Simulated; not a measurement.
# C4H12Ti: single points with varied inputs

How do the results and run time of C4H12Ti respond when the settings are drawn wide?

Program: an electronic-structure code, Gaussian basis. Level of theory: the settings change from run to run. These are calculated values, not measurements.

### 1 The geometry

An earlier PBE0-D4 in a triple-zeta def2 set relaxation fixed the geometry.

SMILES `[CH3][Ti]([CH3])([CH3])[CH3]`, 17 atoms, charge 0, spin multiplicity 1.

Atoms are counted from 1 here; the program's logs count them from 0.

Bond lengths: C1–Ti2 2.064 Å, C1–H6 1.096 Å, C1–H7 1.096 Å, C1–H8 1.096 Å, Ti2–C3 2.064 Å, Ti2–C4 2.064 Å, Ti2–C5 2.064 Å, C3–H9 1.096 Å, C3–H10 1.096 Å, C3–H11 1.096 Å, C4–H12 1.096 Å, C4–H13 1.096 Å, C4–H14 1.096 Å, C5–H15 1.096 Å, C5–H16 1.096 Å, C5–H17 1.096 Å. Angles: Ti2–C1–H6 110.3°, Ti2–C1–H7 110.3°, Ti2–C1–H8 110.3°, H6–C1–H7 108.7°, H6–C1–H8 108.7°, H7–C1–H8 108.7°, C1–Ti2–C3 109.5°, C1–Ti2–C4 109.4°, C1–Ti2–C5 109.5°, C3–Ti2–C4 109.4°, C3–Ti2–C5 109.5°, C4–Ti2–C5 109.5°, Ti2–C3–H9 110.3°, Ti2–C3–H10 110.3°, Ti2–C3–H11 110.3°, H9–C3–H10 108.7°, H9–C3–H11 108.7°, H10–C3–H11 108.7° and more.

### 2 BLYP/x2c-TZVPPall

Set apart from the defaults: charge +1, multiplicity 2, restricted open-shell orbitals, finite nuclei, D3(BJ) dispersion, the search for lower states set to light.

in.yaml

```yaml
crystal:
  periodic: [false, false, false]
  atoms:
    - {symbol: C, position_ang: [-0.632290, 0.892708, -1.748727]}
    - {symbol: Ti, position_ang: [-0.001538, 0.000684, 0.002515]}
    - {symbol: C, position_ang: [1.994623, 0.425312, 0.311712]}
    - {symbol: C, position_ang: [-0.254590, -2.043081, -0.137631]}
    - {symbol: C, position_ang: [-1.112409, 0.725160, 1.584126]}
    - {symbol: H, position_ang: [-0.947101, 1.924649, -1.556858]}
    - {symbol: H, position_ang: [0.181293, 0.904731, -2.482727]}
    - {symbol: H, position_ang: [-1.478824, 0.340580, -2.172211]}
    - {symbol: H, position_ang: [2.230663, 0.381078, 1.381033]}
    - {symbol: H, position_ang: [2.230638, 1.429485, -0.058559]}
    - {symbol: H, position_ang: [2.623279, -0.300372, -0.216773]}
    - {symbol: H, position_ang: [0.452462, -2.558953, 0.521852]}
    - {symbol: H, position_ang: [-0.082110, -2.377186, -1.166992]}
    - {symbol: H, position_ang: [-1.273647, -2.320129, 0.155125]}
    - {symbol: H, position_ang: [-2.136201, 0.944321, 1.259935]}
    - {symbol: H, position_ang: [-1.150650, -0.015306, 2.391296]}
    - {symbol: H, position_ang: [-0.662698, 1.645817, 1.973284]}
basis:
  gaussian: {orbitals: x2c-TZVPPall, nuclear_model: gaussian}
total_charge: 1
magnetization: {spin_polarized: false, initial_magnetization: 1}
hamiltonian: {xc: {name: BLYP}, dispersion: d3bj}
scf: {lower_state_search: light}
```

On the command line:

```sh
dft run in.yaml --threads 2 --pin off --events-out ev --progress --plain --max-ram 32768MiB --backend cuda --devices 0, --max-vram 18GiB
```

The log of the run:

```text
Functional definition: BLYP
  name "BLYP"
  cite "Becke, Phys. Rev. A 38, 3098 (1988) doi:10.1103/PhysRevA.38.3098"
  cite "Lee, Yang & Parr, Phys. Rev. B 37, 785 (1988) doi:10.1103/PhysRevB.37.785"
  parameter beta = 0.0042
  parameter a = 0.04918
  parameter b = 0.132
  parameter c = 0.2533
  parameter d = 0.349
  exchange = b88_x(beta = beta)
  correlation = lyp_c(a = a, b = b, c = c, d = d)
1861 factors; their error is unknown
mean field evaluation 1: about -27528.6423 eV, gradient 1.4e2 eV
mean field evaluation 2: about -27047.5154 eV, gradient 5.1e2 eV
mean field evaluation 4: about -27504.8931 eV, gradient 2.0e2 eV
mean field evaluation 8: about -27570.3244 eV, gradient 2.0e0 eV
mean field evaluation 16: about -27570.4722 eV, gradient 4.6e-4 eV
mean field evaluation 32: about -27570.2937 eV, gradient 4.0e-1 eV
mean field evaluation 64: about -27504.1621 eV, gradient 1.4e2 eV
mean field -27570.47223719 eV, -1013.1961667794 hartree, gradient 1.7e-5 eV, S^2 0.750000; 9 other end points of the search recorded, 0 dependent functions left out
reference -27570.47265477 eV, -1013.1961821251 hartree; 29, 28 occupied and 327, 328 virtual orbitals, 1861 factors
Total energy: -27571.25583185 eV, -1013.2249633522 hartree
Relativity: scalar
```

It took 32 s on 1 × H100 (card shared with other runs) with 2 threads of AMD EPYC 7R13, shared host; peak host memory 0.96 GiB.

### 3 B2PLYP/6-31G*

Options: charge -1, multiplicity 2.

Edit in.yaml of step 2 so:

```diff
@@ -21,6 +21,6 @@
 basis:
-  gaussian: {orbitals: x2c-TZVPPall, nuclear_model: gaussian}
-total_charge: 1
-magnetization: {spin_polarized: false, initial_magnetization: 1}
-hamiltonian: {xc: {name: BLYP}, dispersion: d3bj}
-scf: {lower_state_search: light}
+  gaussian: {orbitals: "6-31G*"}
+total_charge: -1
+magnetization: {spin_polarized: true, initial_magnetization: 1}
+hamiltonian: {xc: {name: B2PLYP}}
+output: {forces: true}
```

On the command line:

```sh
dft run in.yaml --threads 2 --pin off --events-out ev --progress --plain --max-ram 32768MiB --backend cpu
```

The log of the run (excerpt; [...] marks lines left out):

```text
Functional definition: B2PLYP
  name "B2PLYP"
  cite "Grimme, J. Chem. Phys. 124, 034108 (2006) doi:10.1063/1.2148954"
  cite "Becke, Phys. Rev. A 38, 3098 (1988) doi:10.1103/PhysRevA.38.3098"
  cite "Lee, Yang & Parr, Phys. Rev. B 37, 785 (1988) doi:10.1103/PhysRevB.37.785"
[...]
1320 factors; integrals over basis functions are off by at most 6.3e-4 eV
[...]
mean field -27436.88062795 eV, -1008.2867656916 hartree, gradient 2.2e-6 eV, S^2 0.753037; 8 other end points of the search recorded, 0 dependent functions left out
9 core orbitals not correlated: weight in the atoms' cores, before any rotation towards them, 1.000 or more for the frozen orbitals, at most 0.000 for the correlated occupied ones
reference -27436.88089090 eV, -1008.2867753546 hartree; 21, 20 occupied and 90, 91 virtual orbitals, 1320 factors
second order -27.23631963 eV of doubles, -0.00000000 eV of singles
[...]
Atom 7 at    -1.478824     0.340580    -2.172211 Å, force    -0.226319     0.084315    -0.279351 eV/Å
Atom 8 at     2.230663     0.381078     1.381033 Å, force     0.324481     0.010853     0.170545 eV/Å
Atom 9 at     2.230638     1.429485    -0.058559 Å, force     0.147551     0.129471    -0.023191 eV/Å
Atom 10 at     2.623279    -0.300372    -0.216773 Å, force     0.324738    -0.020507    -0.059067 eV/Å
Atom 11 at     0.452462    -2.558953     0.521852 Å, force     0.038101    -0.316441     0.096022 eV/Å
Atom 12 at    -0.082110    -2.377186    -1.166992 Å, force     0.029706    -0.339309    -0.138297 eV/Å
Atom 13 at    -1.273647    -2.320129     0.155125 Å, force    -0.124129    -0.154633     0.026690 eV/Å
Atom 14 at    -2.136201     0.944321     1.259935 Å, force    -0.274888     0.082898     0.161424 eV/Å
Atom 15 at    -1.150650    -0.015306     2.391296 Å, force    -0.076281    -0.032239     0.179023 eV/Å
Atom 16 at    -0.662698     1.645817     1.973284 Å, force    -0.131684     0.238384     0.243148 eV/Å
Dipole moment:    -0.000493     0.000644     0.000069 e Å
```

Run time: 88 s. Hardware: 2 threads of AMD EPYC 7R13, shared host; peak memory 0.85 GiB.

Largest force 0.977 eV/Å, ⟨S²⟩ 0.753.

### 4 PBE-QIDH/def2-TZVPP

Options: unrestricted orbitals, a point charge of 1.00 e beside it, the search for lower states set to full.

Edit in.yaml of step 3 so:

```diff
@@ -21,6 +21,6 @@
 basis:
-  gaussian: {orbitals: "6-31G*"}
-total_charge: -1
-magnetization: {spin_polarized: true, initial_magnetization: 1}
-hamiltonian: {xc: {name: B2PLYP}}
+  gaussian: {orbitals: def2-TZVPP, point_charges: [{charge: 1.00, position_ang: [5.980, -0.059, 0.253]}]}
+magnetization: {spin_polarized: true, initial_magnetization: 0}
+hamiltonian: {xc: {name: PBE-QIDH}}
+scf: {lower_state_search: full}
 output: {forces: true}
```

On the command line:

```sh
dft run in.yaml --threads 2 --pin off --events-out ev --progress --plain --max-ram 32768MiB --backend cuda --devices 0, --max-vram 18GiB
```

The log of the run (excerpt; [...] marks lines left out):

```text
Functional definition: PBE-QIDH
  name "PBE-QIDH"
  cite "Brémond, Sancho-García, Pérez-Jiménez & Adamo, J. Chem. Phys. 141, 031101 (2014) doi:10.1063/1.4890314"
  cite "Perdew, Burke & Ernzerhof, Phys. Rev. Lett. 77, 3865 (1996) doi:10.1103/PhysRevLett.77.3865"
[...]
2106 factors; integrals over basis functions are off by at most 1.1e-3 eV
[...]
mean field -27433.26985773 eV, -1008.1540723334 hartree, gradient 4.8e-6 eV, S^2 0.000000; 5 other end points of the search recorded, 0 dependent functions left out
9 core orbitals not correlated: weight in the atoms' cores, before any rotation towards them, 1.000 or more for the frozen orbitals, at most 0.000 for the correlated occupied ones
reference -27433.26987374 eV, -1008.1540729219 hartree; 20, 20 occupied and 327, 327 virtual orbitals, 2106 factors
second order -36.27893908 eV of doubles, -0.00000000 eV of singles
[...]
Atom 7 at    -1.478824     0.340580    -2.172211 Å, force     0.142117     0.067814     0.088858 eV/Å
Atom 8 at     2.230663     0.381078     1.381033 Å, force    -0.105270     0.014447    -0.096858 eV/Å
Atom 9 at     2.230638     1.429485    -0.058559 Å, force    -0.090741    -0.109668     0.042295 eV/Å
Atom 10 at     2.623279    -0.300372    -0.216773 Å, force    -0.122413    -0.043935    -0.044962 eV/Å
Atom 11 at     0.452462    -2.558953     0.521852 Å, force    -0.117825     0.075113    -0.068627 eV/Å
Atom 12 at    -0.082110    -2.377186    -1.166992 Å, force    -0.040095     0.069597     0.147088 eV/Å
Atom 13 at    -1.273647    -2.320129     0.155125 Å, force     0.170494     0.069220    -0.039140 eV/Å
Atom 14 at    -2.136201     0.944321     1.259935 Å, force     0.182557    -0.043000     0.023656 eV/Å
Atom 15 at    -1.150650    -0.015306     2.391296 Å, force     0.012223     0.097377    -0.144970 eV/Å
Atom 16 at    -0.662698     1.645817     1.973284 Å, force    -0.063690    -0.128887    -0.080257 eV/Å
Dipole moment:    -0.478531    -0.004064    -0.023728 e Å
```

Run time: 38 s. Hardware: 1 × H100 (card shared with other runs) with 2 threads of AMD EPYC 7R13, shared host; peak host memory 2.2 GiB.

Largest force 0.969 eV/Å, dipole 2.30 D, ⟨S²⟩ 0.000.

### 5 LC-wPBE/def2-TZVPP

Edit in.yaml of step 4 so:

```diff
@@ -21,6 +21,4 @@
 basis:
-  gaussian: {orbitals: def2-TZVPP, point_charges: [{charge: 1.00, position_ang: [5.980, -0.059, 0.253]}]}
-magnetization: {spin_polarized: true, initial_magnetization: 0}
-hamiltonian: {xc: {name: PBE-QIDH}}
-scf: {lower_state_search: full}
+  gaussian: {orbitals: def2-TZVPP}
+hamiltonian: {xc: {name: LC-wPBE}}
 output: {forces: true}
```

Same command.

The log of the run (excerpt; [...] marks lines left out):

```text
Functional definition: LC-wPBE
  name "LC-wPBE"
  cite "Vydrov & Scuseria, J. Chem. Phys. 125, 234109 (2006) doi:10.1063/1.2409292"
  cite "Heyd & Scuseria, J. Chem. Phys. 120, 7274 (2004) doi:10.1063/1.1668634"
  cite "Ernzerhof & Perdew, J. Chem. Phys. 109, 3313 (1998) doi:10.1063/1.476928"
  cite "Perdew, Burke & Ernzerhof, Phys. Rev. Lett. 77, 3865 (1996) doi:10.1103/PhysRevLett.77.3865"
  parent pbe
[...]
1860 factors; their error is unknown
615 factors; integrals over basis functions are off by at most 1.5e-5 eV
[...]
mean field -27452.33811352 eV, -1008.8548178086 hartree, gradient 8.3e-6 eV, S^2 0.000000; 0 other end points of the search recorded, 0 dependent functions left out
[...]
reference -27452.33811353 eV, -1008.8548178089 hartree; 29, 29 occupied and 327, 327 virtual orbitals, 1860 factors
Total energy: -27452.33811353 eV, -1008.8548178089 hartree
[...]
Atom 7 at    -1.478824     0.340580    -2.172211 Å, force     0.071270     0.056283     0.028654 eV/Å
Atom 8 at     2.230663     0.381078     1.381033 Å, force    -0.009478     0.005035    -0.099399 eV/Å
Atom 9 at     2.230638     1.429485    -0.058559 Å, force    -0.010117    -0.091990     0.038938 eV/Å
Atom 10 at     2.623279    -0.300372    -0.216773 Å, force    -0.047438     0.072603     0.050285 eV/Å
Atom 11 at     0.452462    -2.558953     0.521852 Å, force    -0.068154     0.035300    -0.060201 eV/Å
Atom 12 at    -0.082110    -2.377186    -1.166992 Å, force    -0.015579     0.018483     0.094691 eV/Å
Atom 13 at    -1.273647    -2.320129     0.155125 Å, force     0.091477     0.012983    -0.029652 eV/Å
Atom 14 at    -2.136201     0.944321     1.259935 Å, force     0.091689    -0.018540     0.042218 eV/Å
Atom 15 at    -1.150650    -0.015306     2.391296 Å, force    -0.001825     0.077351    -0.067102 eV/Å
Atom 16 at    -0.662698     1.645817     1.973284 Å, force    -0.052037    -0.083670    -0.028785 eV/Å
Dipole moment:    -0.000212     0.000370     0.000093 e Å
```

It took 21 s on 1 × H100 (card shared with other runs) with 2 threads of AMD EPYC 7R13, shared host; peak host memory 0.93 GiB.

Largest force 0.103 eV/Å, dipole 0.00 D.

### 6 wB97/cc-pVTZ-DK

This run has finite nuclei, a point charge of 1.00 e beside it.

Edit in.yaml of step 5 so:

```diff
@@ -21,4 +21,3 @@
 basis:
-  gaussian: {orbitals: def2-TZVPP}
-hamiltonian: {xc: {name: LC-wPBE}}
-output: {forces: true}
+  gaussian: {orbitals: cc-pVTZ-DK, nuclear_model: gaussian, point_charges: [{charge: 1.00, position_ang: [7.407, 0.469, 0.359]}]}
+hamiltonian: {xc: {name: wB97}}
```

Same command.

The log of the run (excerpt; [...] marks lines left out):

```text
Functional definition: wB97
  name "wB97"
  cite "Chai & Head-Gordon, J. Chem. Phys. 128, 084106 (2008) doi:10.1063/1.2834918"
  cite "Becke, J. Chem. Phys. 107, 8554 (1997) doi:10.1063/1.475007"
[...]
  # The coefficients of nought are those of the uniform gas.
[...]
      + integral(e_c_pw_opposite_spin*poly(b97_u_opposite, 1, cos1, cos2, cos3, cos4))
1870 factors; their error is unknown
646 factors; integrals over basis functions are off by at most 1.7e-5 eV
[...]
mean field -27580.36132631 eV, -1013.5595841014 hartree, gradient 4.4e-5 eV, S^2 0.000000; 0 other end points of the search recorded, 0 dependent functions left out
reference -27580.36130872 eV, -1013.5595834552 hartree; 29, 29 occupied and 327, 327 virtual orbitals, 1870 factors
Total energy: -27580.36130872 eV, -1013.5595834552 hartree
Relativity: scalar
```

It took 18 s on 1 × H100 (card shared with other runs) with 2 threads of AMD EPYC 7R13, shared host; peak host memory 0.98 GiB.

(Continued in part 2 of 2.)
